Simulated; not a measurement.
# GaAs+ (quartet): one geometry, many settings at distance Ga1–As2 = 3.757 Å

Aim: run GaAs+ (quartet) at one geometry under a spread of methods and options, and see what each costs and gives.

Method: the settings change from run to run; program: unnamed code, Gaussian basis.

18 further runs of the same task are left out: 1 for a known fault of the program, 15 that didn't finish, 2 set aside as unsound or not needed. Runs told in other sessions of the task aren't counted.

### Step 1. The system

The geometry derives from a PBE0/def2-TZVP stationary point (not a proven minimum). One bond is set to the value named and the two fragments are kept rigid. No spin-orbit coupling is included. The filled d shell of Ga, As may be among the frozen orbitals whatever the setting's name suggests.

2 atoms, charge 1, spin multiplicity 4.

Atoms are counted from 1 here; the program's logs count them from 0.

No contacts short enough for the rule that draws bonds.

Geometry (Å):

```
atom   x (Å)   y (Å)   z (Å)
 Ga1  0.0000  0.0000  0.0000
 As2  0.0000  0.0000  3.7570
```

### Step 2. NEVPT4(SD)(3,5)/cc-pVDZ

File in.yaml:

```yaml
crystal:
  periodic: [false, false, false]
  atoms:
    - {symbol: Ga, position_ang: [0.000000, 0.000000, 0.000000]}
    - {symbol: As, position_ang: [0.000000, 0.000000, 3.757000]}
basis:
  gaussian: {orbitals: cc-pVDZ}
total_charge: 1
magnetization: {spin_polarized: false, initial_magnetization: 3}
correlation: {method: fic_nevpt4_sd, electrons: outside_noble_gas, active_space: {window: {electrons: 3, orbitals: 5}, states: [{multiplicity: 4, weights: [0.5, 1]}], root: 1}}
```

Command:

```
> dft run in.yaml --threads 1 --pin off --events-out ev --progress --plain --max-ram 2393MiB
```

Log:

```text
Functional definition: HF
  name "HF"
  cite "Fock, Z. Phys. 61, 126 (1930) doi:10.1007/BF01340294"
  parent pbe
  exchange = exact_x
  correlation = 0
1030 factors; integrals over basis functions are off by at most 7.4e-8 eV
mean field evaluation 1: about -113121.6397 eV, gradient 7.3e0 eV
mean field evaluation 2: about -113121.6457 eV, gradient 7.3e0 eV
mean field evaluation 4: about -113122.0758 eV, gradient 8.3e-1 eV
mean field evaluation 8: about -113122.0834 eV, gradient 8.3e-3 eV
mean field -113122.08335421 eV, -4157.1598863652 hartree, gradient 9.1e-6 eV, S^2 3.750000; 0 other end points of the search recorded, 0 dependent functions left out
reference -113122.08335421 eV, -4157.1598863652 hartree; 33, 30 occupied and 21, 24 virtual orbitals, 1030 factors
state -113121.73325411 eV, -4157.1470204237 hartree
state -113117.83509856 eV, -4157.0037658496 hartree
state -113121.73325411 eV, -4157.1470204237 hartree; corrected -113125.01321322 eV, -4157.2675566977 hartree
state -113117.83509856 eV, -4157.0037658496 hartree; corrected -113120.98196138 eV, -4157.1194109253 hartree
Total energy: -113120.98196138 eV, -4157.1194109253 hartree
```

Wall time 6.5 s (1 thread of Arm Neoverse V1, shared host).


### Step 3. CCSD(T) on ROHF/pcseg-2

File in.yaml:

```yaml
crystal:
  periodic: [false, false, false]
  atoms:
    - {symbol: Ga, position_ang: [0.000000, 0.000000, 0.000000]}
    - {symbol: As, position_ang: [0.000000, 0.000000, 3.757000]}
basis:
  gaussian: {orbitals: pcseg-2}
total_charge: 1
magnetization: {spin_polarized: false, initial_magnetization: 3}
correlation: {method: ccsd_t, electrons: outside_noble_gas}
output: {forces: true}
```

The command is unchanged.

Log:

```text
Functional definition: HF
  name "HF"
  cite "Fock, Z. Phys. 61, 126 (1930) doi:10.1007/BF01340294"
  parent pbe
  exchange = exact_x
  correlation = 0
583 factors; integrals over basis functions are off by at most 1.3e-3 eV
mean field evaluation 1: about -113123.7895 eV, gradient 9.6e0 eV
mean field evaluation 2: about -113123.7972 eV, gradient 9.6e0 eV
mean field evaluation 4: about -113124.3059 eV, gradient 1.0e0 eV
mean field evaluation 8: about -113124.3126 eV, gradient 2.7e-1 eV
mean field evaluation 16: about -113124.2361 eV, gradient 4.7e0 eV
mean field -113124.31359959 eV, -4157.2418463713 hartree, gradient 1.0e-5 eV, S^2 3.750000; 0 other end points of the search recorded, 0 dependent functions left out
mean field evaluation 32: about -113124.3465 eV, gradient 3.0e-4 eV
28 core orbitals not correlated: weight in the atoms' cores, before any rotation towards them, 1.000 or more for the frozen orbitals, at most 0.000 for the correlated occupied ones
reference -113124.31359959 eV, -4157.2418463713 hartree; 5, 2 occupied and 53, 56 virtual orbitals, 583 factors
second order -2.71385514 eV of doubles, -0.00650043 eV of singles
cycle   1  -3.19881454 eV  change   -4.8e-1 eV  update   6.1e-2
cycle   2  -3.38054043 eV  change   -1.8e-1 eV  update   2.3e-2
cycle   3  -3.39100708 eV  change   -1.0e-2 eV  update   5.0e-3
cycle   4  -3.39084169 eV  change    1.7e-4 eV  update   1.4e-3
cycle   5  -3.39053091 eV  change    3.1e-4 eV  update   7.9e-4
cycle   6  -3.39051764 eV  change    1.3e-5 eV  update   3.6e-4
cycle   7  -3.39057366 eV  change   -5.6e-5 eV  update   1.1e-4
cycle   8  -3.39059569 eV  change   -2.2e-5 eV  update   4.6e-5
cycle   9  -3.39058347 eV  change    1.2e-5 eV  update   1.9e-5
cycle  10  -3.39058513 eV  change   -1.7e-6 eV  update   8.1e-6
cycle  11  -3.39058659 eV  change   -1.5e-6 eV  update   3.3e-6
cycle  12  -3.39058680 eV  change   -2.1e-7 eV  update   1.1e-6
perturbative correction -0.08881854 eV, -0.0032640213 hartree
the calculation of the forces begins
Total energy: -113127.79300494 eV, -4157.3697121595 hartree
Atom 0 at     0.000000     0.000000     0.000000 Å, force    -0.000000     0.000000     0.238893 eV/Å
Atom 1 at     0.000000     0.000000     3.757000 Å, force     0.000000    -0.000000    -0.238893 eV/Å
Dipole moment:    -0.000000    -0.000000    -1.456209 e Å
```

Wall time 9 s (1 thread of Arm Neoverse V1, shared host); peak memory 0.29 GiB.

From the report: correlation -3.4794 eV; T1 0.008; largest double amplitude 0.09.

### Step 4. CASCI(3,8)/cc-pVDZ

File in.yaml:

```yaml
crystal:
  periodic: [false, false, false]
  atoms:
    - {symbol: Ga, position_ang: [0.000000, 0.000000, 0.000000]}
    - {symbol: As, position_ang: [0.000000, 0.000000, 3.757000]}
basis:
  gaussian: {orbitals: cc-pVDZ}
total_charge: 1
magnetization: {spin_polarized: false, initial_magnetization: 3}
correlation: {active_space: {window: {electrons: 3, orbitals: 8}, fixed_orbitals: true}}
output: {forces: true}
```

The command is unchanged.

Log:

```text
Functional definition: HF
  name "HF"
  cite "Fock, Z. Phys. 61, 126 (1930) doi:10.1007/BF01340294"
  parent pbe
  exchange = exact_x
  correlation = 0
650 factors; integrals over basis functions are off by at most 4.3e-4 eV
mean field evaluation 1: about -113121.6441 eV, gradient 7.3e0 eV
mean field evaluation 2: about -113121.6455 eV, gradient 7.3e0 eV
mean field evaluation 4: about -113122.0756 eV, gradient 8.3e-1 eV
mean field evaluation 8: about -113122.0833 eV, gradient 4.0e-3 eV
mean field -113122.08334688 eV, -4157.1598860959 hartree, gradient 9.5e-6 eV, S^2 3.750000; 0 other end points of the search recorded, 0 dependent functions left out
reference -113122.08334688 eV, -4157.1598860959 hartree; 33, 30 occupied and 21, 24 virtual orbitals, 650 factors
state -113122.08564718 eV, -4157.1599706302 hartree
the calculation of the forces begins
WARN: the results are in doubt because the space or a class takes a part of the degenerate orbitals at 4.3701 eV
Total energy: -113122.08564718 eV, -4157.1599706302 hartree
Atom 0 at     0.000000     0.000000     0.000000 Å, force     0.000000    -0.000000     0.093441 eV/Å
Atom 1 at     0.000000     0.000000     3.757000 Å, force    -0.000000     0.000000    -0.093441 eV/Å
Dipole moment:    -0.000000    -0.000000    -1.541892 e Å
In doubt: the space or a class takes a part of the degenerate orbitals at 4.3701 eV
```

Wall time 2.1 s (1 thread of Arm Neoverse V1, shared host).

From the report: 18 determinants; active occupations 1.00, 1.00, 1.00, 0.00, 0.00, 0.00, 0.00, 0.00. The program marks this result as in doubt; its last lines say why.

### Step 5. MRCISD+Q(relaxed)(5,6)/cc-pVDZ

File in.yaml:

```yaml
crystal:
  periodic: [false, false, false]
  atoms:
    - {symbol: Ga, position_ang: [0.000000, 0.000000, 0.000000]}
    - {symbol: As, position_ang: [0.000000, 0.000000, 3.757000]}
basis:
  gaussian: {orbitals: cc-pVDZ, fitting: {mean_field: def2-universal-jkfit}}
total_charge: 1
magnetization: {spin_polarized: false, initial_magnetization: 3}
correlation: {method: fic_mrcisd_q_relaxed, electrons: outside_noble_gas, active_space: {window: {electrons: 5, orbitals: 6}}}
```

The command is unchanged.

Log:

```text
Functional definition: HF
  name "HF"
  cite "Fock, Z. Phys. 61, 126 (1930) doi:10.1007/BF01340294"
  parent pbe
  exchange = exact_x
  correlation = 0
532 factors; integrals over basis functions are off by at most 5.8e-2 eV
mean field evaluation 1: about -113121.6423 eV, gradient 7.3e0 eV
mean field evaluation 2: about -113122.0266 eV, gradient 2.2e0 eV
mean field evaluation 4: about -113122.0781 eV, gradient 2.6e-1 eV
mean field -113122.08031685 eV, -4157.1597747444 hartree, gradient 2.1e-6 eV, S^2 3.750000; 0 other end points of the search recorded, 0 dependent functions left out
reference -113122.08031685 eV, -4157.1597747444 hartree; 33, 30 occupied and 21, 24 virtual orbitals, 532 factors
state -113122.76160945 eV, -4157.1848117854 hartree
contracted CI cycle   1: correlation 0.00000000 eV, 0.0000000000 hartree, residual 9.20e0 eV
contracted CI cycle   2: correlation -2.12913318 eV, -0.0782442011 hartree, residual 1.24e0 eV
contracted CI cycle   3: correlation -2.18455923 eV, -0.0802810709 hartree, residual 4.83e-1 eV
contracted CI cycle   4: correlation -2.19214598 eV, -0.0805598788 hartree, residual 2.05e-1 eV
contracted CI cycle   5: correlation -2.19336734 eV, -0.0806047629 hartree, residual 5.58e-2 eV
contracted CI cycle   6: correlation -2.19346664 eV, -0.0806084124 hartree, residual 1.70e-2 eV
contracted CI cycle   7: correlation -2.19347514 eV, -0.0806087244 hartree, residual 5.94e-3 eV
contracted CI cycle   8: correlation -2.19347641 eV, -0.0806087712 hartree, residual 2.29e-3 eV
contracted CI cycle   9: correlation -2.19347660 eV, -0.0806087784 hartree, residual 9.08e-4 eV
state -113122.76160945 eV, -4157.1848117854 hartree; corrected -113125.09481164 eV, -4157.2705553844 hartree
Total energy: -113125.09481164 eV, -4157.2705553844 hartree
```

Wall time 3.8 s (1 thread of Arm Neoverse V1, shared host).

From the report: 24 determinants; active occupations 1.92, 1.00, 1.00, 1.00, 0.04, 0.04.

### Step 6. MRCISD+Q(relaxed)(7,6)/6-31G

File in.yaml:

```yaml
crystal:
  periodic: [false, false, false]
  atoms:
    - {symbol: Ga, position_ang: [0.000000, 0.000000, 0.000000]}
    - {symbol: As, position_ang: [0.000000, 0.000000, 3.757000]}
basis:
  gaussian: {orbitals: 6-31G}
total_charge: 1
magnetization: {spin_polarized: false, initial_magnetization: 3}
correlation: {method: fic_mrcisd_q_relaxed, electrons: outside_noble_gas, active_space: {window: {electrons: 7, orbitals: 6}}}
```

Same command.

Log:

```text
Functional definition: HF
  name "HF"
  cite "Fock, Z. Phys. 61, 126 (1930) doi:10.1007/BF01340294"
  parent pbe
  exchange = exact_x
  correlation = 0
505 factors; integrals over basis functions are off by at most 5.3e-4 eV
mean field evaluation 1: about -113105.2906 eV, gradient 8.9e0 eV
mean field evaluation 2: about -113105.2962 eV, gradient 8.9e0 eV
mean field evaluation 4: about -113105.7716 eV, gradient 1.0e0 eV
mean field evaluation 8: about -113105.7820 eV, gradient 4.1e-3 eV
mean field -113105.78197882 eV, -4156.5608218689 hartree, gradient 1.8e-6 eV, S^2 3.750000; 0 other end points of the search recorded, 0 dependent functions left out
reference -113105.78197882 eV, -4156.5608218689 hartree; 33, 30 occupied and 25, 28 virtual orbitals, 505 factors
state -113106.12752370 eV, -4156.5735204092 hartree
contracted CI cycle   1: correlation 0.00000000 eV, 0.0000000000 hartree, residual 7.08e0 eV
contracted CI cycle   2: correlation -1.03615667 eV, -0.0380780551 hartree, residual 2.23e0 eV
contracted CI cycle   3: correlation -1.13660225 eV, -0.0417693624 hartree, residual 5.23e-1 eV
contracted CI cycle   4: correlation -1.14316237 eV, -0.0420104424 hartree, residual 2.01e-1 eV
contracted CI cycle   5: correlation -1.14416476 eV, -0.0420472795 hartree, residual 5.02e-2 eV
contracted CI cycle   6: correlation -1.14421721 eV, -0.0420492068 hartree, residual 1.34e-2 eV
contracted CI cycle   7: correlation -1.14422226 eV, -0.0420493924 hartree, residual 4.98e-3 eV
contracted CI cycle   8: correlation -1.14422285 eV, -0.0420494142 hartree, residual 1.71e-3 eV
contracted CI cycle   9: correlation -1.14422291 eV, -0.0420494164 hartree, residual 4.90e-4 eV
state -113106.12752370 eV, -4156.5735204092 hartree; corrected -113107.32497950 eV, -4156.6175260981 hartree
state -113106.12611574 eV, -4156.5734686675 hartree
contracted CI cycle   1: correlation 0.00000000 eV, 0.0000000000 hartree, residual 7.08e0 eV
contracted CI cycle   2: correlation -1.03365851 eV, -0.0379862497 hartree, residual 2.26e0 eV
contracted CI cycle   3: correlation -1.13743845 eV, -0.0418000921 hartree, residual 5.60e-1 eV
contracted CI cycle   4: correlation -1.14541536 eV, -0.0420932380 hartree, residual 2.41e-1 eV
contracted CI cycle   5: correlation -1.14670265 eV, -0.0421405451 hartree, residual 6.43e-2 eV
contracted CI cycle   6: correlation -1.14680533 eV, -0.0421443187 hartree, residual 1.97e-2 eV
contracted CI cycle   7: correlation -1.14681600 eV, -0.0421447105 hartree, residual 6.06e-3 eV
contracted CI cycle   8: correlation -1.14681699 eV, -0.0421447470 hartree, residual 2.10e-3 eV
contracted CI cycle   9: correlation -1.14681713 eV, -0.0421447521 hartree, residual 6.83e-4 eV
state -113106.12611574 eV, -4156.5734686675 hartree; corrected -113107.32638372 eV, -4156.6175777022 hartree
state -113106.12611574 eV, -4156.5734686675 hartree; corrected -113107.32638372 eV, -4156.6175777022 hartree
WARN: the results are in doubt because another end's mean lies 0.001 eV lower, and its corrected mean 0.001 eV higher
Total energy: -113107.32638372 eV, -4156.6175777022 hartree
In doubt: another end's mean lies 0.001 eV lower, and its corrected mean 0.001 eV higher
```

It took 4.7 s on 1 thread of Arm Neoverse V1, shared host.

From the report: 32 determinants; active occupations 2.00, 1.96, 1.00, 1.00, 1.00, 0.04. The program marks this result as in doubt; its last lines say why.

### Step 7. BCCD on UHF/cc-pVDZ

File in.yaml:

```yaml
crystal:
  periodic: [false, false, false]
  atoms:
    - {symbol: Ga, position_ang: [0.000000, 0.000000, 0.000000]}
    - {symbol: As, position_ang: [0.000000, 0.000000, 3.757000]}
basis:
  gaussian: {orbitals: cc-pVDZ}
total_charge: 1
magnetization: {spin_polarized: true, initial_magnetization: 3}
correlation: {method: bccd, electrons: outside_noble_gas}
output: {forces: true}
```

Launched as before.

Log:

```text
Functional definition: HF
  name "HF"
  cite "Fock, Z. Phys. 61, 126 (1930) doi:10.1007/BF01340294"
  parent pbe
  exchange = exact_x
  correlation = 0
650 factors; integrals over basis functions are off by at most 4.3e-4 eV
mean field evaluation 1: about -113121.4745 eV, gradient 7.3e0 eV
mean field evaluation 2: about -113121.4776 eV, gradient 7.3e0 eV
mean field evaluation 4: about -113122.1010 eV, gradient 5.9e-1 eV
mean field evaluation 8: about -113122.1082 eV, gradient 5.4e-3 eV
mean field evaluation 16: about -113122.1059 eV, gradient 1.6e-1 eV
mean field -113122.10819963 eV, -4157.1607994174 hartree, gradient 1.5e-6 eV, S^2 3.752990; 0 other end points of the search recorded, 0 dependent functions left out
28 core orbitals not correlated: weight in the atoms' cores, before any rotation towards them, 1.000 or more for the frozen orbitals, at most 0.000 for the correlated occupied ones
reference -113122.10819963 eV, -4157.1607994174 hartree; 5, 2 occupied and 21, 24 virtual orbitals, 650 factors
second order -2.18653057 eV of doubles, -0.00000000 eV of singles
cycle   1  -2.71010520 eV  change   -5.2e-1 eV  update   6.5e-2
cycle   2  -2.91725509 eV  change   -2.1e-1 eV  update   2.5e-2
cycle   3  -2.92435248 eV  change   -7.1e-3 eV  update   5.5e-3
cycle   4  -2.92497622 eV  change   -6.2e-4 eV  update   1.7e-3
cycle   5  -2.92490571 eV  change    7.1e-5 eV  update   9.5e-4
cycle   6  -2.92452398 eV  change    3.8e-4 eV  update   2.8e-4
cycle   7  -2.92461279 eV  change   -8.9e-5 eV  update   9.1e-5
cycle   8  -2.92467559 eV  change   -6.3e-5 eV  update   4.5e-5
cycle   9  -2.92463221 eV  change    4.3e-5 eV  update   2.2e-5
cycle  10  -2.92464464 eV  change   -1.2e-5 eV  update   7.1e-6
cycle  11  -2.92464387 eV  change    7.7e-7 eV  update   2.9e-6
cycle  12  -2.92464557 eV  change   -1.7e-6 eV  update   1.3e-6
cycle  13  -2.92464492 eV  change    6.5e-7 eV  update   4.9e-7
the calculation of the forces begins
Total energy: -113125.03284455 eV, -4157.2682781359 hartree
Atom 0 at     0.000000     0.000000     0.000000 Å, force     0.000000     0.000000     0.167985 eV/Å
Atom 1 at     0.000000     0.000000     3.757000 Å, force     0.000000    -0.000000    -0.167985 eV/Å
Dipole moment:    -0.000000    -0.000000    -1.523719 e Å
```

Wall time 3.7 s (1 thread of Arm Neoverse V1, shared host).

From the report: ⟨S²⟩ of the determinant 3.753 (pure quartet: 3.75); correlation -2.9246 eV; largest double amplitude 0.09.

### Step 8. NEVPT2(5,7)/cc-pVDZ

File in.yaml:

```yaml
crystal:
  periodic: [false, false, false]
  atoms:
    - {symbol: Ga, position_ang: [0.000000, 0.000000, 0.000000]}
    - {symbol: As, position_ang: [0.000000, 0.000000, 3.757000]}
basis:
  gaussian: {orbitals: cc-pVDZ}
total_charge: 1
magnetization: {spin_polarized: false, initial_magnetization: 3}
correlation: {method: sc_nevpt2, electrons: outside_noble_gas, active_space: {window: {electrons: 5, orbitals: 7}}}
scf: {lower_state_search: off}
```

The command is unchanged.

Log:

```text
Functional definition: HF
  name "HF"
  cite "Fock, Z. Phys. 61, 126 (1930) doi:10.1007/BF01340294"
  parent pbe
  exchange = exact_x
  correlation = 0
these checks for a lower state are left out or cut short: stability, starts, cluster_reference, orbital_swaps, neighbouring_geometries, increment
650 factors; integrals over basis functions are off by at most 4.3e-4 eV
mean field evaluation 1: about -113121.6441 eV, gradient 7.3e0 eV
mean field evaluation 2: about -113121.6455 eV, gradient 7.3e0 eV
mean field evaluation 4: about -113122.0756 eV, gradient 8.3e-1 eV
mean field evaluation 8: about -113122.0833 eV, gradient 4.0e-3 eV
mean field -113122.08334688 eV, -4157.1598860959 hartree, gradient 9.5e-6 eV, S^2 3.750000; 0 other end points of the search recorded, 0 dependent functions left out
reference -113122.08334688 eV, -4157.1598860959 hartree; 33, 30 occupied and 21, 24 virtual orbitals, 650 factors
state -113123.02487172 eV, -4157.1944864955 hartree
state -113123.02487172 eV, -4157.1944864955 hartree; corrected -113124.62354164 eV, -4157.2532365312 hartree
Total energy: -113124.62354164 eV, -4157.2532365312 hartree
Checks for a lower state left out: stability, starts, cluster_reference, orbital_swaps, neighbouring_geometries, increment
```

Run time: 2 s. Hardware: 1 thread of Arm Neoverse V1, shared host.

From the report: 68 determinants; active occupations 1.90, 1.00, 1.00, 1.00, 0.03, 0.03, 0.03.

(Continued in part 2 of 2.)
